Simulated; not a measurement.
**MoRu: relaxation of cell and atoms with r2SCAN+D3(BJ)**

MoRu:

```
CELL_PARAMETERS angstrom
2.77741 0.00000 0.00000
-1.38871 2.40531 0.00000
0.00000 0.00000 4.46371
ATOMIC_POSITIONS crystal
Ru 0.33333 0.66667 0.50000
Mo 0.66667 0.33333 0.00000
```

The cell comes from a database or a generator and needn't be the stable form of this composition.

```json
{
  "Program": "unnamed code",
  "Task": "relaxation of cell and atoms",
  "Functional": "r2SCAN",
  "Dispersion": "D3(BJ)",
  "Potentials or basis": "built-in PAW",
  "Cutoff": "500 eV (not typed: the program's choice for these potentials)",
  "k mesh": "11 × 11 × 6",
  "Occupations": "fermi-dirac, width 0.05 eV",
  "Spin": "no spin polarisation"
}
```

```
Relaxed volume                         : 14.37 Å³/atom
Relaxed cell                           : a = 2.748 Å, b = 2.748 Å, c = 4.393 Å, α = 90.00°, β = 90.00°, γ = 120.00°
Space group after relaxing (to 0.05 Å) : P-6m2 (No. 187)
Energy gained by relaxing              : 18.7 meV/atom
Ionic steps                            : 5
Pressure after relaxing                : 0.0 GPa
Band gap on the k mesh                 : none (metal or under the smearing width)
```

Step by step:
```
step  energy change (eV)  largest force (eV/Å)  volume (Å³)
   1              0.0000                0.0000        29.82
   2             -0.0374                0.0000        28.85
   3             -0.0379                0.0000        28.72
   4             -0.0379                0.0000        28.73
   5             -0.0373                0.0000        28.73
```

Final structure:
```cif
data_structure
_symmetry_space_group_name_H-M 'P 1'
_symmetry_Int_Tables_number 1
_cell_length_a 2.7480
_cell_length_b 2.7480
_cell_length_c 4.3934
_cell_angle_alpha 90.000
_cell_angle_beta 90.000
_cell_angle_gamma 120.000
_cell_volume 28.73
loop_
_atom_site_label
_atom_site_type_symbol
_atom_site_fract_x
_atom_site_fract_y
_atom_site_fract_z
_atom_site_occupancy
Ru1 Ru 0.33333 0.66667 0.50000 1
Mo1 Mo 0.66667 0.33333 0.00000 1
```

Levels at points of the mesh, in eV from the Fermi level:
```
            k point  band 13  band 14  band 15  band 16  band 17  band 18
 (0.00, 0.00, 0.00)    -1.44    -0.43    -0.43    -0.34    -0.34     1.82
(0.00, 0.00, -0.50)    -2.15    -1.46    -1.43    -1.43     1.41     1.41
```

Run time: 36 s on 2 threads of Arm Neoverse V1, on a shared host, peak memory 0.45 GiB.

Caveat: the plane-wave basis is chosen anew once the cell has moved, so the energies of steps on either side of that aren't comparable; pairwise dispersion overbinds metals, which lowers pressure and volume; the PAW data sets come from PBE, with cores solved anew for the run's functional, which leaves a small shift of forces and pressure; the dispersion damping was fitted for another functional or another form of the correction.
